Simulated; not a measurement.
# Ga2O3: La on a Ga site, part 3 of 4

What does La on a Ga site do to the electrons of Ga2O3? The defect is relaxed in a supercell and its densities are compared with the perfect crystal's.

DFT PBE, scalar-relativistic, plane waves, PAW. The steps go on from the part before.

### 4 The neutral defect

Input file input.yaml:

```yaml
crystal:
  lattice:
    - [-4.997398, -2.885249, 4.48355]
    - [4.997398, -2.885249, 4.48355]
    - [0.0, 5.770499, 4.48355]
  atoms:
    - { symbol: La, position: [0.8961026771, 0.396513062, 0.3961699967], spin: 0.2 }
    - { symbol: Ga, position: [0.364283746, 0.8576250379, 0.3529882492] }
    - { symbol: Ga, position: [0.3572238978, 0.3533273851, 0.8643256083] }
    - { symbol: Ga, position: [0.8529254141, 0.8646807128, 0.8572866683] }
    - { symbol: Ga, position: [0.6537764396, 0.1541825014, 0.1538393968] }
    - { symbol: Ga, position: [0.1495313262, 0.6543370885, 0.1327935443] }
    - { symbol: Ga, position: [0.1539392302, 0.1331268646, 0.6495924913] }
    - { symbol: Ga, position: [0.6327267819, 0.6499361907, 0.6540016029] }
    - { symbol: Ga, position: [0.1488513585, 0.13916893, 0.1419590016] }
    - { symbol: Ga, position: [0.6418952527, 0.649239411, 0.1388314594] }
    - { symbol: Ga, position: [0.6387726469, 0.1422957817, 0.6489042631] }
    - { symbol: Ga, position: [0.144524566, 0.6449366235, 0.6445929096] }
    - { symbol: Ga, position: [0.36287971, 0.3593730444, 0.3471543386] }
    - { symbol: Ga, position: [0.8470866362, 0.8632832969, 0.35902912] }
    - { symbol: Ga, position: [0.8589809211, 0.3474840073, 0.8629476616] }
    - { symbol: Ga, position: [0.3550472996, 0.8554493618, 0.8551110528] }
    - { symbol: O, position: [0.7466922327, 0.4080386787, 0.0923030784] }
    - { symbol: O, position: [0.2507421576, 0.8992133759, 0.0959611901] }
    - { symbol: O, position: [0.2333626043, 0.3985499725, 0.5823315209] }
    - { symbol: O, position: [0.7458177869, 0.9019758247, 0.6069049834] }
    - { symbol: O, position: [0.9076430987, 0.0926399981, 0.246742662] }
    - { symbol: O, position: [0.4015781976, 0.607241974, 0.245882889] }
    - { symbol: O, position: [0.3988178493, 0.096293879, 0.7507995747] }
    - { symbol: O, position: [0.8981470634, 0.5826612516, 0.7334195638] }
    - { symbol: O, position: [0.5922430444, 0.2470878847, 0.4076979489] }
    - { symbol: O, position: [0.0822545355, 0.7337473826, 0.3982155888] }
    - { symbol: O, position: [0.1068463699, 0.246213687, 0.9016431879] }
    - { symbol: O, position: [0.595894192, 0.7511395884, 0.8988758679] }
    - { symbol: O, position: [0.2424727082, 0.092381052, 0.4002677722] }
    - { symbol: O, position: [0.7070034084, 0.6392997999, 0.402742884], spin: 0.2 }
    - { symbol: O, position: [0.7413064831, 0.0967063954, 0.9133869556] }
    - { symbol: O, position: [0.2545825593, 0.5974999242, 0.8921045017] }
    - { symbol: O, position: [0.4133259482, 0.2417146801, 0.0963605828] }
    - { symbol: O, position: [0.900206901, 0.7428714958, 0.0920391585] }
    - { symbol: O, position: [0.9026844144, 0.2074129832, 0.638956144], spin: 0.2 }
    - { symbol: O, position: [0.3920352947, 0.754984128, 0.597160272] }
    - { symbol: O, position: [0.138892046, 0.4030764708, 0.207079262], spin: 0.2 }
    - { symbol: O, position: [0.5963075083, 0.9137305874, 0.2413634164] }
    - { symbol: O, position: [0.5919802305, 0.4006075105, 0.7425254565] }
    - { symbol: O, position: [0.0970977442, 0.8924424589, 0.7546517248] }
magnetization:
  spin_polarized: true
basis:
  ecutwfc: 420
  fft_grid_basis: typed
kpoints:
  mp_grid: { grid: [3, 3, 3] }
hamiltonian:
  xc: pbe
  pseudopotentials: { kind: paw }
scf:
  occupations: { method: gaussian, width: 0.05 }
output:
  forces: true
  stress: false
  eigenvalues: true
  bader: true
  write_density: true
  volumetric_format: npy
  populations: true
```

The run is started by

```
dft run input.yaml --threads 4 --pin off --max-ram 10240MiB --backend cpu --events-out ev --progress --plain --runs-dir out
```

The program printed:

```text
Warning: at least one further symmetry operation maps every atom of the structure, as the run holds it, onto an atom to within 2.22e-5 (fractional), and is not used: no operation is sought that the atoms, as the run holds them, miss by more than 2.00e-5, twice crystal.symmetry.tolerance (1.0e-5). The run uses 1 unitary operations. The run imposes no operation that its atoms and lattice do not hold. Figures that only the operations left out would make equal are not made equal, and some can differ by far more than the structure misses those operations by: interpolated phonon frequencies and what the tetrahedron methods give by atom among them (crystal.symmetry.tolerance lists what is known). If the more symmetric structure is meant (of a frozen-density pass: in the run whose state it reads), write the positions to more decimals or symmetrise them. If the atoms are displaced on purpose, the operation is rightly left out
Warning: RAYON_NUM_THREADS=4 ignored (pool sized by the plan → 4); use --threads N
La: projections on atomic orbitals take those of the free atom [Kr 4d10] 4f0 5s2 5p6 5d1 6s2, of charge +0.00 (hamiltonian.pseudopotentials.projection_atoms); the dataset's partial waves leave at most 1.9e-5 of an orbital's norm unspanned inside its sphere
Engine: dft, x86_64-unknown-linux-gnu
Pseudopotentials: kind: paw
Pseudopotential: La, paw, valence charge 11, recommended cutoff 420 eV (normal), La.paw
Pseudopotential: Ga, paw, valence charge 13, recommended cutoff 420 eV (normal), Ga.paw
Pseudopotential: O, paw, valence charge 6, recommended cutoff 420 eV (normal), O.paw
Functional definition: PBE
  parameter kappa = 0.804
  parameter beta = 0.06672455060314922
  exchange = pbe_x(kappa = kappa, mu = beta*pi^2/3)
  correlation = pbe_c(beta = beta)
Crystal: 40 atoms, lattice volume = 387.883 Å³
Basis set: ecut = 420 eV, 7599 PW (Γ), exchange–correlation on 100×100×100 points (8 copies of the dense FFT grid, shifted against one another)
Bands: 216, of which v1, the nominal top of the filled ones, is band 175 counted from 1 (174 counted from 0)
Symmetry: 1 space group operations
Space group: P1 (ITA 1), of the structure as read, at distance tolerance 7.3e-5 Å
Magnetic group: BNS 1.1 (UNI 1), of the structure as read, at distance tolerance 7.3e-5 Å
k-points: 14 of 27 (time reversal used)
Non-local potential: La, projectors of the file, l = 0: 3, l = 1: 2, l = 2: 2, l = 3: 3
Non-local potential: Ga, projectors of the file, l = 0: 2, l = 1: 2, l = 2: 3, l = 3: 1
Non-local potential: O, projectors of the file, l = 0: 2, l = 1: 2, l = 2: 1
PAW form: soft (Blöchl's): semilocal exchange-correlation on the pseudo side does not see the compensation charge
PAW one-centre angular grid: La, 590 points (default); XC on 64 Gauss nodes
PAW one-centre angular grid: Ga, 590 points (default); XC on 64 Gauss nodes
PAW one-centre angular grid: O, 110 points (default); XC on 64 Gauss nodes
Initial density: superposition of atomic densities (chi_scale 0.1, normalization cell, long waves kept (reshape's long-wave potential 0.10 eV rms))
Starting moments: Σ|m| = 0.8 μB on 4 of 40 sites
Initial wavefunctions: pseudopotential atomic-orbital guess
Functional: x = pbe(κ = 0.804, μ = 0.2195149727645171), c = pbe(β = 0.06672455060314922)
SCF iter   1: F=—  HF=-76630.716326 eV  |F-HF|=—  |Δ(HF+E_count)|=         —  Δρ=5.93e-2 (↑5.87e-2 ↓5.93e-2)  dr2=4.97e1  dr2_m=1.10e-1  M=0.000 μB ∫|m|=0.109 μB  β_m=0.30  ethr=3.10e-3  ⟨swp⟩=5.1  Hψ=23624  notcnv=0  defer=613
Mixer restart at iter 1: flushing history
preconditioner: auto → Resta (q_TF=auto, 2.682 Å⁻¹)  ε∞=5.2  [insulator: Δε(μ)=1.362 eV  Ē_g=17.195 eV  σ=0.050 eV  W_gap=1.00  n_scr=134 (ndim 8)  ℏωp=35.3 eV  f_vac=0.000  D(μ)=0.00/eV (n_scr^D=0)  ε∞_Penn≈5.2]
spin=Collinear: Resta preconditioning applied to the charge; magnetization (m = ρ↑ − ρ↓) channel mixes plain (no charge-response kernel on spin).
SCF iter   2: F=—  HF=-76623.994914 eV  |F-HF|=—  |Δ(HF+E_count)|=    6.72e0  Δρ=3.75e-2 (↑3.65e-2 ↓3.75e-2)  dr2=1.30e1  dr2_m=5.70e-2  M=0.000 μB ∫|m|=0.054 μB  β_m=0.42  ethr=3.10e-3  ⟨swp⟩=3.0  Hψ=12324  notcnv=0  defer=918
SCF iter   3: F=—  HF=-76626.218084 eV  |F-HF|=—  |Δ(HF+E_count)|=    2.22e0  Δρ=1.76e-2 (↑1.69e-2 ↓1.76e-2)  dr2=3.48e0  dr2_m=1.24e-2  M=0.000 μB ∫|m|=0.030 μB  β_m=0.54  ethr=3.10e-3  ⟨swp⟩=3.9  Hψ=11080  notcnv=0  defer=918
SCF iter   4: F=—  HF=-76626.895222 eV  |F-HF|=—  |Δ(HF+E_count)|=   6.77e-1  Δρ=4.23e-3 (↑4.23e-3 ↓4.12e-3)  dr2=3.36e-1  dr2_m=1.73e-4  M=0.000 μB ∫|m|=0.020 μB  β_m=0.59  ethr=9.94e-4  ⟨swp⟩=3.1  Hψ=9086  notcnv=0  defer=968
SCF iter   5: F=—  HF=-76626.860599 eV  |F-HF|=—  |Δ(HF+E_count)|=   3.46e-2  Δρ=2.33e-3 (↑2.33e-3 ↓2.30e-3)  dr2=7.43e-2  dr2_m=2.34e-5  M=0.000 μB ∫|m|=0.004 μB  β_m=0.79  ethr=9.61e-5  ⟨swp⟩=3.3  Hψ=11048  notcnv=0  defer=992
SCF iter   6: F=—  HF=-76626.892991 eV  |F-HF|=—  |Δ(HF+E_count)|=   3.24e-2  Δρ=8.01e-4 (↑8.01e-4 ↓7.99e-4)  dr2=8.68e-3  dr2_m=6.45e-7  M=0.000 μB ∫|m|=0.001 μB  β_m=0.71  ethr=2.12e-5  ⟨swp⟩=2.1  Hψ=11051  notcnv=0  defer=992
SCF iter   7: F=—  HF=-76626.891788 eV  |F-HF|=—  |Δ(HF+E_count)|=   1.20e-3  Δρ=2.86e-4 (↑2.86e-4 ↓2.86e-4)  dr2=1.21e-3  dr2_m=2.12e-7  M=0.000 μB ∫|m|=0.000 μB  β_m=0.82  ethr=2.48e-6  ⟨swp⟩=2.0  Hψ=10536  notcnv=0  defer=992
SCF iter   8: F=—  HF=-76626.892413 eV  |F-HF|=—  |Δ(HF+E_count)|=   6.25e-4  Δρ=9.13e-5 (↑9.01e-5 ↓9.13e-5)  dr2=1.41e-4  dr2_m=7.89e-8  M=0.000 μB ∫|m|=0.000 μB  β_m=0.82  ethr=3.46e-7  ⟨swp⟩=2.0  Hψ=11018  notcnv=0  defer=992
SCF iter   9: F=—  HF=-76626.892454 eV  |F-HF|=—  |Δ(HF+E_count)|=   4.01e-5  Δρ=4.27e-5 (↑4.27e-5 ↓4.26e-5)  dr2=2.49e-5  dr2_m=2.83e-8  M=0.000 μB ∫|m|=0.000 μB  β_m=0.77  ethr=4.03e-8  ⟨swp⟩=2.1  Hψ=10794  notcnv=0  defer=992
SCF iter  10: F=—  HF=-76626.892474 eV  |F-HF|=—  |Δ(HF+E_count)|=   2.05e-5  Δρ=1.77e-5 (↑1.77e-5 ↓1.76e-5)  dr2=3.45e-6  dr2_m=5.01e-9  M=0.000 μB ∫|m|=0.000 μB  β_m=0.78  ethr=7.10e-9  ⟨swp⟩=2.0  Hψ=10964  notcnv=0  defer=992
SCF iter  11: F=—  HF=-76626.892477 eV  |F-HF|=—  |Δ(HF+E_count)|=   2.67e-6  Δρ=6.80e-6 (↑6.44e-6 ↓6.80e-6)  dr2=5.90e-7  dr2_m=7.17e-10  M=0.000 μB ∫|m|=0.000 μB  β_m=0.81  ethr=9.86e-10  ⟨swp⟩=2.0  Hψ=10932  notcnv=0  defer=992
SCF iter  12: F=—  HF=-76626.892477 eV  |F-HF|=—  |Δ(HF+E_count)|=   2.71e-7  Δρ=3.33e-6 (↑3.24e-6 ↓3.33e-6)  dr2=1.35e-7  dr2_m=5.40e-11  M=0.000 μB ∫|m|=0.000 μB  β_m=0.73  ethr=1.69e-10  ⟨swp⟩=2.0  Hψ=10271  notcnv=0  defer=992
SCF iter  13: F=-76626.892477 eV  HF=-76626.892477 eV  |F-HF|=5.44e-9  |Δ(HF+E_count)|=   1.53e-8  Δρ=1.00e-6 (↑9.86e-7 ↓1.00e-6)  dr2=1.54e-8  dr2_m=4.74e-12  M=0.000 μB ∫|m|=0.000 μB  ethr=2.86e-11  ⟨swp⟩=11.8  Hψ=30642  notcnv=0
SCF 1 converged in 13 iterations: F = -76626.892477 eV  dr2 = 1.54e-8
WARN: the starting moments were not kept: the SCF closed with an absolute magnetisation of 3.9e-6 μB, where they sum to 0.8 μB in size (4 sites). That is at most 0.1 of that sum. Measured as dr2_m measures the in/out step, that magnetisation stands 4.6e-13 eV from none, at or under the dr2_threshold of 1.0e-7 eV: it is no larger than a step whose dr2_m would equal this threshold. The system may hold no moment; this SCF shows only that its start led to no more than that. To try another start: raise the starting moments (crystal.atoms[].spin, magnetization.per_species, magnetization.initial_magnetization, or on a non-collinear deck that types none of these the spinor_matrix: blocks that start its atoms; where the total moment is fixed, keep their sum and leave initial_magnetization as it is; typed ones take the place of any that the run laid by itself, positive ones on a crystal's lanthanoids without a Hubbard term where scf.initial_density.shell_occupations: [] is typed) or, if the notice of its spin-set hold's release reads "site moments contracting" or "site moments show no strong build", lengthen the hold (scf.mixing.spin_hold: { on: { confirm: 4 } }). Each may lead to a state that holds a moment. A second SCF, from the converged charge density, with the starting moments and any scf.initial_density.shell_occupations laid on it anew, would have followed, and was not run: the deck does not ask for one (magnetization.retry_lost_moments is false, the default). To let it run, set magnetization.retry_lost_moments: true and run the deck again, where that key's refused combinations let it; where memory then withholds it, that run's warning says so.
SCF converged after 13 iterations
Magnetization: 0.0000 μB (175.0000 up, 175.0000 down)
Absolute magnetization: 0.0000 μB (∫|ρ↑−ρ↓|, with the PAW one-centre terms)
Spin contamination: 0.0000 ħ² per cell (⟨S²⟩ above its minimum at these occupations)
Per-site moments (μB) at R_I (Å): [(1.8989997433154007e-8, 0.8985366964895077), (6.408589046208343e-9, 0.7800620828125825), (6.342520243671041e-9, 0.7800762169767057), (6.247474736503219e-9, 0.7800568606018445), (3.3022360138835974e-9, 0.781389032142442), (6.100897766554502e-10, 0.7778807659604857), (5.918420061848414e-10, 0.7778635154670339), (8.931076793796485e-10, 0.7778685117629058), (3.1193897425994436e-9, 0.7845252264715629), (3.1341093078017113e-9, 0.7845365228152961), (2.948072877825975e-9, 0.7845301379640276), (6.673080671955725e-9, 0.8026742330147606), (1.1190593297066048e-9, 0.7771443900412432), (1.0642842977222925e-9, 0.7771385403268263), (8.984512999710394e-10, 0.7771361966180057), (7.765382964269722e-9, 0.7879408067940044), (-7.572850654110148e-8, 0.7771361966180057), (-9.722969415625072e-8, 0.7845252264715629), (-8.108947153294447e-8, 0.7987490838007343), (-8.995995318892892e-8, 0.7882094595154784), (-7.74472917596079e-8, 0.7771385403268263), (-8.851828833046606e-8, 0.7882069458752933), (-9.82859511628229e-8, 0.7845301379640276), (-7.955740908334595e-8, 0.7987575418396743), (-7.523336440291913e-8, 0.7771443900412432), (-7.975304763026886e-8, 0.7987537120880384), (-8.896209472614367e-8, 0.7882011893104616), (-9.935227136453183e-8, 0.7845365228152961), (-8.378611404388133e-8, 0.7928235322529713), (5.193205106236806e-8, 0.7778685117629058), (-7.370436960020833e-8, 0.7800568606018445), (-8.190101004399924e-8, 0.7871779016963174), (-7.359425749196328e-8, 0.7800762169767057), (-8.410493788002501e-8, 0.7928133778245356), (5.491979008041515e-8, 0.7778635154670339), (-8.11533292236884e-8, 0.787164473641334), (5.6190496912890574e-8, 0.7778807659604857), (-7.121857096536726e-8, 0.7800620828125825), (-8.377158984929063e-8, 0.7928118533704352), (-7.83819365436019e-8, 0.7871637585008333)]
Free energy (F): -76626.892477 eV
Harris-Foulkes:  -76626.892477 eV  (|F-HF|=5.44e-9)
Internal energy: -76626.892477 eV  (E = F + TS)
E sigma→0 (E₀):  -76626.892477 eV
Fermi energy:    11.522921 eV
--- Per-component energies (eV) ---
  E_band       = 238.768102
  E_kinetic    = 6204.570382
  E_local      = -32785.697394  (includes V_loc(G=0)·N_el)
  E_nonlocal   = 7762.070176
  E_hartree    = 14845.478886
  E_xc         = -2937.023490
  E_vxc        = -3274.017863  (∫ρ·V_xc dr)
  E_paw        = -39205.807795  (= ΣΔE_a)
  E_vpaw       = -7359.168933  (= ΣTr[D̂ρ^β])
  E_aug_tail   = 0.058424  (compensation charges beyond the density's cutoff)
  E_ewald      = -30510.541668
  E_smearing   = -0.000000  (= −TS)
  E_closure    = -0.000000  (closes the sum)
  Σ components = -76626.892477   (vs F -76626.892477, Δ=0.00e0)
--- Forces (eV/Å), atoms counted from 1 ---
  atom   1  La    -0.00026308     0.00032519    -0.00039136
  atom   2  Ga    -0.00123944     0.00108122     0.00082535
  atom   3  Ga     0.00180124     0.00077485     0.00125474
  atom   4  Ga    -0.00045677    -0.00136494     0.00077797
  atom   5  Ga     0.00002023    -0.00024760    -0.00165816
  atom   6  Ga     0.00093410     0.00322238    -0.00059542
  atom   7  Ga     0.00228024    -0.00272741    -0.00034525
  atom   8  Ga    -0.00383647    -0.00044557    -0.00067598
  atom   9  Ga     0.00057111     0.00138474     0.00004851
  atom  10  Ga    -0.00104885    -0.00088970     0.00002321
  atom  11  Ga     0.00113200    -0.00089349     0.00021011
  atom  12  Ga    -0.00052316     0.00036413     0.01001834
  atom  13  Ga    -0.00080789    -0.00199724     0.00327768
  atom  14  Ga     0.00188890     0.00034292     0.00341915
  atom  15  Ga    -0.00079590     0.00109823     0.00303909
  atom  16  Ga    -0.00011516     0.00026695    -0.00739528
  atom  17  O     -0.00198581     0.00112730     0.00220857
  atom  18  O     -0.00066138    -0.00003724     0.00163557
  atom  19  O      0.00047373     0.00077986     0.00131140
  atom  20  O     -0.00352554    -0.00236065    -0.00032536
  atom  21  O      0.00220098     0.00162544     0.00241675
  atom  22  O      0.00028370     0.00418123    -0.00063010
  atom  23  O      0.00026813     0.00054509     0.00145244
  atom  24  O      0.00028024    -0.00058483     0.00144720
  atom  25  O      0.00019701    -0.00223743     0.00219254
  atom  26  O     -0.00048437    -0.00062457     0.00132029
  atom  27  O      0.00376604    -0.00250536    -0.00073292
  atom  28  O      0.00030993    -0.00016710     0.00188814
  atom  29  O      0.00097057     0.00360203    -0.00047159
  atom  30  O     -0.00101001    -0.00083539    -0.00385473
  atom  31  O     -0.00123983    -0.00033398    -0.00341481
  atom  32  O      0.00094034    -0.00087046    -0.00112107
  atom  33  O      0.00066563    -0.00093923    -0.00336299
  atom  34  O     -0.00372877    -0.00024330    -0.00045659
  atom  35  O      0.00094427    -0.00033776    -0.00394903
  atom  36  O      0.00025530     0.00113842    -0.00086079
  atom  37  O      0.00008853     0.00058586    -0.00336097
  atom  38  O      0.00045842     0.00166466    -0.00365746
  atom  39  O      0.00220089    -0.00278321    -0.00031203
  atom  40  O     -0.00120926    -0.00068419    -0.00116297
  max |Σ_I F_I| component: 3.22e-5 eV/Å
--- Band table (eV; the first three rows and the last of 28) ---
[... 4 lines left out ...]
--- Löwdin populations: 40 sites ---
  site symbol       q [e]    m [muB]
     0     La     10.1227     0.0000
     1     Ga     11.9686     0.0000
     2     Ga     11.9686     0.0000
     3     Ga     11.9686     0.0000
     4     Ga     11.9960     0.0000
     5     Ga     11.9896     0.0000
     6     Ga     11.9896     0.0000
     7     Ga     11.9896     0.0000
     8     Ga     11.9855     0.0000
     9     Ga     11.9855     0.0000
    10     Ga     11.9855     0.0000
    11     Ga     12.0047     0.0000
    12     Ga     11.9822     0.0000
    13     Ga     11.9822     0.0000
    14     Ga     11.9822     0.0000
    15     Ga     11.9655     0.0000
    16      O      6.6241    -0.0000
    17      O      6.6321    -0.0000
    18      O      6.6452    -0.0000
    19      O      6.6377    -0.0000
    20      O      6.6242    -0.0000
    21      O      6.6377    -0.0000
    22      O      6.6321    -0.0000
    23      O      6.6452    -0.0000
    24      O      6.6242    -0.0000
    25      O      6.6452    -0.0000
    26      O      6.6377    -0.0000
    27      O      6.6321    -0.0000
    28      O      6.6428    -0.0000
    29      O      6.5613     0.0000
    30      O      6.6468    -0.0000
    31      O      6.6388    -0.0000
    32      O      6.6468    -0.0000
    33      O      6.6428    -0.0000
    34      O      6.5613     0.0000
    35      O      6.6388    -0.0000
    36      O      6.5613     0.0000
    37      O      6.6468    -0.0000
    38      O      6.6429    -0.0000
    39      O      6.6388    -0.0000
  spilling = 0.002990 (of n_electrons = 350.000000)
--- Bader charges: 40 sites ---
  site symbol  charge [e]  shift [e]    m [muB]
     0     La      2.0264     0.0013     0.0000
     1     Ga      1.9015     0.0113     0.0000
     2     Ga      1.9015     0.0113     0.0000
     3     Ga      1.9015     0.0113     0.0000
     4     Ga      1.9327     0.0134     0.0000
     5     Ga      1.9182     0.0127     0.0000
     6     Ga      1.9182     0.0127     0.0000
     7     Ga      1.9183     0.0127     0.0000
     8     Ga      1.9177     0.0121     0.0000
     9     Ga      1.9177     0.0121     0.0000
    10     Ga      1.9177     0.0121     0.0000
    11     Ga      1.9104     0.0118     0.0000
    12     Ga      1.9004     0.0118     0.0000
    13     Ga      1.9004     0.0118     0.0000
    14     Ga      1.9004     0.0118     0.0000
    15     Ga      1.9141     0.0121     0.0000
    16      O     -1.2807     0.0073     0.0000
    17      O     -1.2733     0.0086     0.0000
    18      O     -1.2933     0.0062     0.0000
    19      O     -1.2704     0.0080     0.0000
    20      O     -1.2808     0.0073     0.0000
    21      O     -1.2704     0.0080     0.0000
    22      O     -1.2733     0.0086     0.0000
    23      O     -1.2933     0.0062     0.0000
    24      O     -1.2807     0.0073     0.0000
    25      O     -1.2933     0.0062     0.0000
    26      O     -1.2704     0.0080     0.0000
    27      O     -1.2733     0.0086     0.0000
    28      O     -1.2794     0.0072     0.0000
    29      O     -1.2827     0.0071     0.0000
    30      O     -1.2756     0.0082     0.0000
    31      O     -1.2769     0.0082     0.0000
    32      O     -1.2756     0.0082     0.0000
    33      O     -1.2794     0.0072     0.0000
    34      O     -1.2827     0.0071     0.0000
    35      O     -1.2769     0.0082     0.0000
    36      O     -1.2827     0.0071     0.0000
    37      O     -1.2756     0.0082     0.0000
    38      O     -1.2795     0.0072     0.0000
    39      O     -1.2769     0.0082     0.0000
  estimated error of the sums over rays = 5.4e-4 e
```

Wall time 7.5 min (4 threads of Intel Xeon Platinum 8259CL at 2.50GHz (Skylake/Cascade Lake), shared host); peak memory 3 GiB.

Density of the defect cell less that of the perfect one in a lattice plane of the grid's cell (edges 7.31 and 7.31 Å, at 0.347 of the third edge), which holds Ga.

Ten even steps from '0' (-31.91 e/Å³) to '9' (5.29 e/Å³):
```
888888888888888888888888
888888889988888888889988
888888887888888888887888
888888887788888888888888
888888888888888888888888
888888888888888888888888
888888888888888888888888
888888888888888888888888
888888888888888888888888
888888888888888888888888
888888888888888888888888
888888887788888888885588
888888887998888888870078
888888888998888888887688
887888888888888888888888
888898888888888888888888
888888888888888888888888
888888888888888888888888
888888888888888888888888
888888888888888888888888
```
Columns run along the first of these edges and rows up along the second, over one cell in 24 and 20 even steps from the bottom left corner. Atoms in the plane (fractional): Ga at (0.36, 0.86), Ga at (0.36, 0.35), Ga at (0.86, 0.86).

[end of part 3 of 4]
